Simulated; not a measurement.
# MoPt2: one candidate structure, part 3 of 3

Where does MoPt2 go from the start given, structure reported for this formula (Immm, No. 71)?

DFT PBE, scalar-relativistic, plane waves, PAW. Earlier steps stand in the parts before.

### Step 4. Full relaxation

input.yaml

```yaml
crystal:
  lattice:
    - [-1.3910667742, 1.9849951841, 4.1812482059]
    - [1.3910667742, -1.9849951841, 4.1812482059]
    - [1.3910667742, 1.9849951841, -4.1812482059]
  atoms:
    - { symbol: Mo, position: [0.0, 0.0, 0.0] }
    - { symbol: Pt, position: [0.3368795482, 0.3368795482, 0.0] }
    - { symbol: Pt, position: [0.6631204518, 0.6631204518, 0.0] }
basis:
  ecutwfc: 420
kpoints:
  mp_grid: { grid: [20, 20, 20] }
hamiltonian:
  xc: pbe
scf:
  occupations: { method: gaussian, width: 0.1 }
output:
  forces: true
  stress: true
  eigenvalues: true
relax:
  adjacent_minimum: "off"
  f_tol: 0.01
  max_steps: 80
  cell: { stress_tol: 0.05 }
```

Launch:

```bash
dft run input.yaml --threads 1 --pin off --max-ram 2560MiB --backend cpu --events-out ev --progress --plain --runs-dir out
```

The program printed:

```text
Warning: RAYON_NUM_THREADS=1 ignored (pool sized by the plan → 1); use --threads N
basis.fft_grid_basis auto: the FFT boxes are laid along the combinations [[1, 0, 1], [0, 1, 1], [0, 0, 1]] of the cell's own vectors, 3.970, 2.782 and 4.833 Å long. The dense box has 27×20×36 points. Along the cell's own vectors, as sized, it would have 36×36×36, 2.40 times as many. Of the 8 symmetry operations that the crystal satisfies within crystal.symmetry.tolerance (time reversal apart; of a slab, those that keep its plane) the dense box along the cell's own vectors carries 8, and the one as laid loses 6 of those. basis.fft_grid_basis: typed keeps the cell's own vectors: state it where this run's energies or levels are differenced outside the engine with another run's, or held beside a run that keeps those vectors.
Engine: dft, aarch64-unknown-linux-gnu
Pseudopotentials: kind: paw
Pseudopotential: Mo, paw, valence charge 14, recommended cutoff 420 eV (normal), Mo.paw
Pseudopotential: Pt, paw, valence charge 18, recommended cutoff 420 eV (normal), Pt.paw
Functional definition: PBE
  parameter kappa = 0.804
  parameter beta = 0.06672455060314922
  exchange = pbe_x(kappa = kappa, mu = beta*pi^2/3)
  correlation = pbe_c(beta = beta)
Crystal: 3 atoms, lattice volume = 46.182 Å³
Basis set: ecut = 420 eV, 883 PW (Γ), FFT grids on a1+a3, a2+a3, a3, exchange–correlation on 54×40×72 points (8 copies of the dense FFT grid, shifted against one another)
Bands: 30, of which v1, the nominal top of the filled ones, is band 25 counted from 1 (24 counted from 0)
Symmetry: 8 space group operations
Space group: Immm (ITA 71), of the structure as read, at distance tolerance 3.6e-5 Å
k-points: 1166 of 8000
Non-local potential: Mo, projectors of the file, l = 0: 3, l = 1: 2, l = 2: 2, l = 3: 1
Non-local potential: Pt, projectors of the file, l = 0: 3, l = 1: 2, l = 2: 2, l = 3: 1
PAW form: soft (Blöchl's): semilocal exchange-correlation on the pseudo side does not see the compensation charge
PAW one-centre angular grid: Mo, 590 points (default); XC on 64 Gauss nodes
PAW one-centre angular grid: Pt, 590 points (default); XC on 64 Gauss nodes
Initial density: superposition of atomic densities (neutral atoms: chi_scale 0, normalization atom), corrected by the library's trained network
Initial wavefunctions: pseudopotential atomic-orbital guess
Functional: x = pbe(κ = 0.804, μ = 0.2195149727645171), c = pbe(β = 0.06672455060314922)
SCF iter   1: F=—  HF=-30003.172310 eV  |F-HF|=—  |Δ(HF+E_count)|=         —  Δρ=4.91e-3  dr2=7.77e-3  ethr=1.77e-3  ⟨swp⟩=5.1  Hψ=123977  notcnv=0
preconditioner: auto → Kerker (q_TF=auto, 2.765 Å⁻¹)  [metal: Δε(μ)=0.001 eV  Ē_g=6.131 eV  σ=0.100 eV  W_gap=0.01  n_scr=18 (ndim 8)  ℏωp=27.9 eV  f_vac=0.000  D(μ)=2.00/eV (n_scr^D=18)]
SCF iter   2: F=—  HF=-30003.175351 eV  |F-HF|=—  |Δ(HF+E_count)|=   3.04e-3  Δρ=2.72e-3  dr2=2.52e-3  ethr=1.55e-5  ⟨swp⟩=1.9  Hψ=54642  notcnv=0
SCF iter   3: F=—  HF=-30003.175729 eV  |F-HF|=—  |Δ(HF+E_count)|=   3.78e-4  Δρ=2.99e-4  dr2=2.89e-5  ethr=5.03e-6  ⟨swp⟩=2.4  Hψ=50185  notcnv=0
SCF iter   4: F=—  HF=-30003.175727 eV  |F-HF|=—  |Δ(HF+E_count)|=   1.65e-6  Δρ=6.80e-5  dr2=2.78e-6  ethr=5.78e-8  ⟨swp⟩=2.2  Hψ=53481  notcnv=0
SCF iter   5: F=—  HF=-30003.175727 eV  |F-HF|=—  |Δ(HF+E_count)|=   2.42e-7  Δρ=2.04e-5  dr2=1.53e-7  ethr=5.56e-9  ⟨swp⟩=1.3  Hψ=34953  notcnv=0
SCF iter   6: F=-30003.175727 eV  HF=-30003.175727 eV  |F-HF|=3.95e-9  |Δ(HF+E_count)|=  1.24e-10  Δρ=4.50e-6  dr2=9.96e-9  ethr=2.00e-10  ⟨swp⟩=5.4  Hψ=119893  notcnv=0
SCF 1 converged in 6 iterations: F = -30003.175727 eV  dr2 = 9.96e-9
relax step   1: F+E_penalty+E_count = -30003.17572693 eV  Δ(F+E_penalty+E_count) = +0.000e0 eV  max|allowed force component| = 9.079e-3 eV/Å  Δτ_max = 0.0000 Å  P = -0.091 GPa  Ω = 46.182 Å³  (6 SCF iters, dr2 threshold 1.00e-7 eV, accepted)
Crystal: 3 atoms, lattice volume = 46.131 Å³
Basis set: ecut = 420 eV, 887 PW (Γ), FFT grids on a1+a3, a2+a3, a3, exchange–correlation on 54×40×72 points (8 copies of the dense FFT grid, shifted against one another)
Initial density: handed on by an earlier stage of this run
Initial wavefunctions: those handed on with the density
iter 1 solved again at ethr=3.41e-7 eV; its pass at ethr=3.10e-3 eV (dr2=1.70e-4 eV) is discarded
SCF iter   1: F=—  HF=-30003.175789 eV  |F-HF|=—  |Δ(HF+E_count)|=         —  Δρ=5.01e-4  dr2=1.17e-4  ethr=3.41e-7  ⟨swp⟩=2.5  Hψ=151648  notcnv=0
preconditioner: auto → Kerker (q_TF=auto, 2.765 Å⁻¹)  [metal: Δε(μ)=0.001 eV  Ē_g=6.149 eV  σ=0.100 eV  W_gap=0.01  n_scr=18 (ndim 8)  ℏωp=27.9 eV  f_vac=0.000  D(μ)=1.98/eV (n_scr^D=18)]
SCF iter   2: F=—  HF=-30003.175780 eV  |F-HF|=—  |Δ(HF+E_count)|=   9.47e-6  Δρ=2.65e-4  dr2=3.36e-5  ethr=2.34e-7  ⟨swp⟩=1.0  Hψ=34980  notcnv=0
SCF iter   3: F=—  HF=-30003.175776 eV  |F-HF|=—  |Δ(HF+E_count)|=   3.73e-6  Δρ=3.04e-5  dr2=6.09e-7  ethr=6.72e-8  ⟨swp⟩=1.0  Hψ=35012  notcnv=0
iter 4 did not close the SCF: its close was put off for the readings that it lacked (scf_convergence_deferred on its scf_iter line)
SCF iter   4: F=-30003.175776 eV  HF=-30003.175776 eV  |F-HF|=2.92e-8  |Δ(HF+E_count)|=   1.92e-7  Δρ=9.17e-6  dr2=4.95e-8  ethr=1.22e-9  ⟨swp⟩=2.0  Hψ=44414  notcnv=0
iter 5 did not close the SCF: its close was put off for the readings that it lacked (scf_convergence_deferred on its scf_iter line)
SCF iter   5: F=-30003.175776 eV  HF=-30003.175776 eV  |F-HF|=1.16e-9  |Δ(HF+E_count)|=   1.39e-8  Δρ=2.34e-6  dr2=2.40e-9  ethr=9.91e-11  ⟨swp⟩=2.0  Hψ=50138  notcnv=0
SCF iter   6: F=-30003.175776 eV  HF=-30003.175776 eV  |F-HF|=2.18e-11  |Δ(HF+E_count)|=  3.35e-10  Δρ=5.17e-7  dr2=1.13e-10  ethr=4.79e-12  ⟨swp⟩=1.1  Hψ=92112  notcnv=0
SCF 2 converged in 6 iterations: F = -30003.175776 eV  dr2 = 1.13e-10
relax step   2: F+E_penalty+E_count = -30003.17577590 eV  Δ(F+E_penalty+E_count) = -4.898e-5 eV  max|allowed force component| = 9.251e-3 eV/Å  Δτ_max = 0.0010 Å  P = +0.178 GPa  Ω = 46.131 Å³  energy of the carried Pulay correction = +2.016e-5 eV  (6 SCF iters, dr2 threshold 3.00e-7 eV, accepted)
Crystal: 3 atoms, lattice volume = 46.172 Å³
iter 1 solved again at ethr=1.11e-7 eV; its pass at ethr=3.10e-3 eV (dr2=5.54e-5 eV) is discarded
SCF iter   1: F=—  HF=-30003.175830 eV  |F-HF|=—  |Δ(HF+E_count)|=         —  Δρ=2.66e-4  dr2=5.12e-5  ethr=1.11e-7  ⟨swp⟩=2.0  Hψ=150194  notcnv=0
preconditioner: auto → Kerker (q_TF=auto, 2.765 Å⁻¹)  [metal: Δε(μ)=0.000 eV  Ē_g=6.145 eV  σ=0.100 eV  W_gap=0.00  n_scr=18 (ndim 8)  ℏωp=27.9 eV  f_vac=0.000  D(μ)=1.99/eV (n_scr^D=18)]
SCF iter   2: F=—  HF=-30003.175825 eV  |F-HF|=—  |Δ(HF+E_count)|=   4.49e-6  Δρ=1.37e-4  dr2=1.44e-5  ethr=1.02e-7  ⟨swp⟩=1.0  Hψ=34980  notcnv=0
iter 3 did not close the SCF: its close was put off for the readings that it lacked (scf_convergence_deferred on its scf_iter line)
SCF iter   3: F=-30003.175823 eV  HF=-30003.175824 eV  |F-HF|=1.92e-7  |Δ(HF+E_count)|=   1.68e-6  Δρ=1.69e-5  dr2=2.54e-7  ethr=2.88e-8  ⟨swp⟩=1.0  Hψ=35001  notcnv=0
iter 4 did not close the SCF: its close was put off for the readings that it lacked (scf_convergence_deferred on its scf_iter line)
SCF iter   4: F=-30003.175824 eV  HF=-30003.175824 eV  |F-HF|=9.62e-9  |Δ(HF+E_count)|=   7.28e-8  Δρ=4.82e-6  dr2=1.53e-8  ethr=5.08e-10  ⟨swp⟩=2.1  Hψ=43036  notcnv=0
iter 5 did not close the SCF: its close was put off for the readings that it lacked (scf_convergence_deferred on its scf_iter line)
SCF iter   5: F=-30003.175824 eV  HF=-30003.175824 eV  |F-HF|=2.95e-10  |Δ(HF+E_count)|=   4.10e-9  Δρ=1.25e-6  dr2=5.81e-10  ethr=3.05e-11  ⟨swp⟩=2.1  Hψ=50193  notcnv=0
SCF iter   6: F=-30003.175824 eV  HF=-30003.175824 eV  |F-HF|=7.28e-12  |Δ(HF+E_count)|=  6.18e-11  Δρ=2.45e-7  dr2=2.20e-11  ethr=1.16e-12  ⟨swp⟩=1.0  Hψ=93274  notcnv=0
SCF 3 converged in 6 iterations: F = -30003.175824 eV  dr2 = 2.20e-11
relax step   3: F+E_penalty+E_count = -30003.17582357 eV  Δ(F+E_penalty+E_count) = -4.766e-5 eV  max|allowed force component| = 8.702e-4 eV/Å  Δτ_max = 0.0004 Å  P = -0.050 GPa  Ω = 46.172 Å³  energy of the carried Pulay correction = +3.820e-6 eV  (6 SCF iters, dr2 threshold 3.00e-7 eV, accepted)
Crystal: 3 atoms, lattice volume = 46.161 Å³
iter 1 solved again at ethr=4.74e-9 eV; its pass at ethr=3.10e-3 eV (dr2=2.37e-6 eV) is discarded
SCF iter   1: F=—  HF=-30003.175830 eV  |F-HF|=—  |Δ(HF+E_count)|=         —  Δρ=5.19e-5  dr2=2.52e-6  ethr=4.74e-9  ⟨swp⟩=2.0  Hψ=150176  notcnv=0
preconditioner: auto → Kerker (q_TF=auto, 2.765 Å⁻¹)  [metal: Δε(μ)=0.003 eV  Ē_g=6.146 eV  σ=0.100 eV  W_gap=0.02  n_scr=18 (ndim 8)  ℏωp=27.9 eV  f_vac=0.000  D(μ)=1.99/eV (n_scr^D=18)]
SCF iter   2: F=—  HF=-30003.175830 eV  |F-HF|=—  |Δ(HF+E_count)|=   6.83e-7  Δρ=2.72e-5  dr2=7.02e-7  ethr=4.74e-9  ⟨swp⟩=1.0  Hψ=34980  notcnv=0
SCF iter   3: F=—  HF=-30003.175830 eV  |F-HF|=—  |Δ(HF+E_count)|=   7.88e-8  Δρ=3.73e-6  dr2=1.43e-8  ethr=1.40e-9  ⟨swp⟩=1.0  Hψ=34996  notcnv=0
iter 4 did not close the SCF: its close was put off for the readings that it lacked (scf_convergence_deferred on its scf_iter line)
SCF iter   4: F=-30003.175830 eV  HF=-30003.175830 eV  |F-HF|=6.26e-10  |Δ(HF+E_count)|=   3.73e-9  Δρ=9.87e-7  dr2=9.07e-10  ethr=2.86e-11  ⟨swp⟩=2.3  Hψ=49209  notcnv=0
iter 5 did not close the SCF: its close was put off for the readings that it lacked (scf_convergence_deferred on its scf_iter line)
SCF iter   5: F=-30003.175830 eV  HF=-30003.175830 eV  |F-HF|=1.09e-11  |Δ(HF+E_count)|=  2.07e-10  Δρ=2.43e-7  dr2=2.02e-11  ethr=1.81e-12  ⟨swp⟩=2.0  Hψ=50005  notcnv=0
SCF iter   6: F=-30003.175830 eV  HF=-30003.175830 eV  |F-HF|=7.28e-12  |Δ(HF+E_count)|=  1.09e-11  Δρ=5.52e-8  dr2=1.40e-12  ethr=1.00e-12  ⟨swp⟩=1.1  Hψ=74854  notcnv=0
SCF 4 converged in 6 iterations: F = -30003.175830 eV  dr2 = 1.40e-12
relax step   4: F+E_penalty+E_count = -30003.17582966 eV  Δ(F+E_penalty+E_count) = -6.089e-6 eV  max|allowed force component| = 3.885e-4 eV/Å  Δτ_max = 0.0001 Å  P = +0.018 GPa  Ω = 46.161 Å³  energy of the carried Pulay correction = +8.481e-6 eV  (6 SCF iters, dr2 threshold 1.15e-8 eV, accepted)
Initial wavefunctions: pseudopotential atomic-orbital guess (no wavefunctions were taken with the density)
iter 1 solved again at ethr=3.00e-8 eV; its pass at ethr=3.10e-3 eV (dr2=1.50e-5 eV) is discarded
SCF iter   1: F=—  HF=-30003.175822 eV  |F-HF|=—  |Δ(HF+E_count)|=         —  Δρ=3.79e-6  dr2=1.03e-9  ethr=3.00e-8  ⟨swp⟩=3.1  Hψ=212954  notcnv=0
eigensolver tolerance schedule: the retry pair's looser diagonalisation over-reported the residual by 14563.59 of it (diagonalisation noise at 0.16 of the residual, at the tolerance the schedule requests for it); recorded, not acted on — ethr = c·dr2/N_el stays at c = 1.0e-1
SCF iter   2: F=—  HF=-30003.175822 eV  |F-HF|=—  |Δ(HF+E_count)|=   1.05e-7  Δρ=1.94e-6  dr2=2.46e-10  ethr=2.06e-12  ⟨swp⟩=3.0  Hψ=79798  notcnv=0
iter 3 did not close the SCF: its close was put off for the readings that it lacked (scf_convergence_deferred on its scf_iter line)
SCF iter   3: F=-30003.175822 eV  HF=-30003.175822 eV  |F-HF|=7.28e-12  |Δ(HF+E_count)|=  2.40e-10  Δρ=2.42e-7  dr2=7.14e-12  ethr=1.00e-12  ⟨swp⟩=2.4  Hψ=63958  notcnv=0
iter 4 did not close the SCF: its close was put off for the readings that it lacked (scf_convergence_deferred on its scf_iter line)
SCF iter   4: F=-30003.175822 eV  HF=-30003.175822 eV  |F-HF|=1.46e-11  |Δ(HF+E_count)|=    0.00e0  Δρ=8.99e-8  dr2=1.20e-12  ethr=1.00e-12  ⟨swp⟩=1.0  Hψ=34980  notcnv=0
iter 5 did not close the SCF: its close was put off for the readings that it lacked (scf_convergence_deferred on its scf_iter line)
SCF iter   5: F=-30003.175822 eV  HF=-30003.175822 eV  |F-HF|=3.64e-12  |Δ(HF+E_count)|=  7.28e-12  Δρ=6.75e-9  dr2=1.15e-14  ethr=1.00e-12  ⟨swp⟩=1.0  Hψ=34980  notcnv=0
iter 6 did not close the SCF: its close was put off for the readings that it lacked (scf_convergence_deferred on its scf_iter line)
SCF iter   6: F=-30003.175822 eV  HF=-30003.175822 eV  |F-HF|=1.46e-11  |Δ(HF+E_count)|=  1.46e-11  Δρ=1.48e-9  dr2=9.73e-16  ethr=1.00e-12  ⟨swp⟩=1.0  Hψ=34980  notcnv=0
SCF iter   7: F=-30003.175822 eV  HF=-30003.175822 eV  |F-HF|=1.82e-11  |Δ(HF+E_count)|=    0.00e0  Δρ=3.35e-10  dr2=6.85e-17  ethr=1.00e-12  ⟨swp⟩=2.0  Hψ=84682  notcnv=0
SCF 5 converged in 7 iterations: F = -30003.175822 eV  dr2 = 6.85e-17
relax step   5: F+E_penalty+E_count = -30003.17582204 eV  Δ(F+E_penalty+E_count) = +7.617e-6 eV  max|allowed force component| = 3.890e-4 eV/Å  Δτ_max = 0.0000 Å  P = +0.018 GPa  Ω = 46.161 Å³  stress off target by 2.75e-2 GPa  SCF on the basis re-selected at this cell (its energy is not comparable with the rows above)  (7 SCF iters)
basis re-selected at this cell: Δ(F+E_penalty+E_count) = +7.617e-6 eV, ΔP = +0.000 GPa vs the last step (what re-selecting the basis moved, of the pressure what is left beyond the Pulay correction that the steps carried, after the strain that the cell walked since its last selection, with what the two solves' SCF thresholds leave and, on support functions, any second-order correction that the steps lacked; it is no measure of the basis error at this ecutwfc). This SCF's stress stands 2.75e-2 GPa from its target on what of the cell is left free (relax.cell.stress_tol is 5.00e-2 GPa) and its largest allowed force component is 3.89e-4 eV/Å (relax.f_tol is 1.00e-2 eV/Å): within both
SCF converged after 7 iterations
Free energy (F): -30003.175822 eV
Harris-Foulkes:  -30003.175822 eV  (|F-HF|=1.82e-11)
Internal energy: -30003.165873 eV  (E = F + TS)
E sigma→0 (E₀):  -30003.170847 eV
Entropy (-TS):   -0.009949 eV (-3.316 meV/atom)
Fermi energy:    22.645316 eV
--- Per-component energies (eV) ---
  E_band       = -334.524639
  E_kinetic    = 1715.394425
  E_local      = -3827.462244  (includes V_loc(G=0)·N_el)
  E_nonlocal   = 539.138199
  E_hartree    = 1397.424860
  E_xc         = -708.186433
  E_vxc        = -836.224061  (∫ρ·V_xc dr)
  E_paw        = -22108.357163  (= ΣΔE_a)
  E_vpaw       = -720.221120  (= ΣTr[D̂ρ^β])
  E_aug_tail   = 0.000440  (compensation charges beyond the density's cutoff)
  E_ewald      = -7011.117958
  E_smearing   = -0.009949  (= −TS)
  E_closure    = 0.000000  (closes the sum)
  Σ components = -30003.175822   (vs F -30003.175822, Δ=0.00e0)
--- Forces (eV/Å), atoms counted from 1 ---
  atom   1  Mo     0.00000000    -0.00000000     0.00000000
  atom   2  Pt    -0.00000000     0.00000000    -0.00038899
  atom   3  Pt     0.00000000    -0.00000000     0.00038899
  max |Σ_I F_I| component: 1.24e-29 eV/Å
--- Stress (GPa, compression-positive) ---
        0.008004      -0.000000       0.000000
       -0.000000       0.027533      -0.000000
        0.000000      -0.000000       0.017736
  P = ⅓ Tr σ = 0.0178 GPa (0.178 kbar)
--- Band table (eV; the first three rows and the last of 1166) ---
  k-point 0: bands = ["-76.2102", "-76.1864", "-38.8735", "-30.5586", "-30.5070", "-30.3433", "-30.3330", "-30.2871", "-30.2303", "-12.9925", "-12.9366", "-12.4278", "13.0456", "16.5972", "17.3633", "17.7998", "18.0469", "18.5747", "18.8443", "19.1092", "19.8202", "20.3728", "20.6331", "20.6354", "21.5137", "21.8600", "23.6068", "24.5299", "26.7780", "28.9924"]
  k-point 1: bands = ["-76.2097", "-76.1863", "-38.8713", "-30.5582", "-30.5053", "-30.3441", "-30.3344", "-30.2904", "-30.2369", "-12.9901", "-12.9351", "-12.4482", "13.1466", "16.6624", "17.4156", "17.7895", "17.9983", "18.5711", "18.7524", "19.1092", "19.8642", "20.3512", "20.3863", "20.6289", "21.7814", "21.8799", "23.5481", "24.5393", "26.9739", "29.0572"]
  k-point 2: bands = ["-76.2084", "-76.1861", "-38.8651", "-30.5566", "-30.5001", "-30.3469", "-30.3402", "-30.2979", "-30.2558", "-12.9832", "-12.9308", "-12.5070", "13.4407", "16.8504", "17.5543", "17.7447", "17.8392", "18.5469", "18.6087", "19.0492", "19.9513", "19.9522", "20.4731", "20.6241", "21.9340", "22.1427", "23.4170", "24.5265", "27.5160", "29.2460"]
  k-point 1165: bands = ["-76.2031", "-76.1934", "-38.8750", "-30.5234", "-30.4784", "-30.4100", "-30.3269", "-30.2999", "-30.2174", "-13.0028", "-12.9337", "-12.4268", "15.0666", "15.4950", "16.0840", "16.5325", "17.6485", "18.7830", "18.9088", "19.6692", "19.7699", "20.5951", "20.6870", "20.9644", "21.8366", "24.1253", "24.1932", "24.3828", "24.6239", "24.8719"]
--- Relaxed structure (4 steps of the walk, 4 accepted, 1 SCFs on fresh bases) ---
  F+E_penalty+E_count = -30003.17582204 eV   max|allowed force component| = 3.890e-4 eV/Å   (the final SCF, on the basis selected at the relaxed cell)
  cell:  # Å, volume = 46.1606 Å³
    - [-1.3893883618475082, 1.987074247693488, 4.179970921823057]
    - [1.3893883618475082, -1.987074247693488, 4.179970921823057]
    - [1.3893883618475082, 1.987074247693488, -4.179970921823057]
  atoms:
    - { symbol: Mo, position: [-8.643369308999069e-21, -8.643369308999069e-21, 0.0] }
    - { symbol: Pt, position: [0.3368168296671282, 0.3368168296671282, 0.0] }
    - { symbol: Pt, position: [0.6631831703328718, 0.6631831703328718, 0.0] }
```

Run time: 6 min. Hardware: 1 thread of Arm Neoverse V1, shared host; peak memory 1.3 GiB.

The steps of the relaxation:

| step | E - E(step 1) (eV/cell) | largest force component (eV/Å) | pressure (GPa) | volume (Å³) |
| --- | --- | --- | --- | --- |
| 1 | 0.0000 | 0.0091 | -0.09 | 46.18 |
| 2 | 0.0000 | 0.0093 | 0.18 | 46.13 |
| 3 | -0.0001 | 0.0009 | -0.05 | 46.17 |
| 4 | -0.0001 | 0.0004 | 0.02 | 46.16 |
| 5 | -0.0001 | 0.0004 | 0.02 | 46.16 |

Step 1 is the start. Step 5 repeats the geometry before it on a plane-wave basis chosen anew for that cell, so its energy need not be comparable with the rows above.

Lengths and angles in the start's conventional setting:

|  | before | after | change |
| --- | --- | --- | --- |
| a (Å) | 2.782 | 2.779 | -0.1 % |
| b (Å) | 3.970 | 3.974 | +0.1 % |
| c (Å) | 8.362 | 8.360 | 0.0 % |
| volume (Å³/atom) | 15.39 | 15.39 | 0.0 % |
| shortest distance (Å) | 2.728 | 2.728 | 0.0 % |
| space group (0.01 Å) | Immm | Immm | same |

Forces and stress were held to the start's 8 operations: a distortion of lower symmetry was not tested.

### Step 5. Results

This closing draws on all 3 parts. Changes of volume or cell count from the first structure of part 1.

Formation energies count from the elements, computed with the same settings in runs not shown here.

| quantity | value |
| --- | --- |
| cell (conventional) | a = 2.779 Å, b = 3.974 Å, c = 8.360 Å, α = 90.00°, β = 90.00°, γ = 90.00° |
| space group | Immm (No. 71) |
| volume | 15.39 Å³/atom |
| gap on the mesh | none (metal) |
| formation energy from the elements | -0.371 eV/atom |

The space group stayed Immm, and from the first guess the volume went from 14.77 to 15.39 Å³/atom. With -0.37 eV/atom it lies under the elements, which doesn't yet make it stable against other compounds of them. Spin-orbit coupling is left out for Pt.
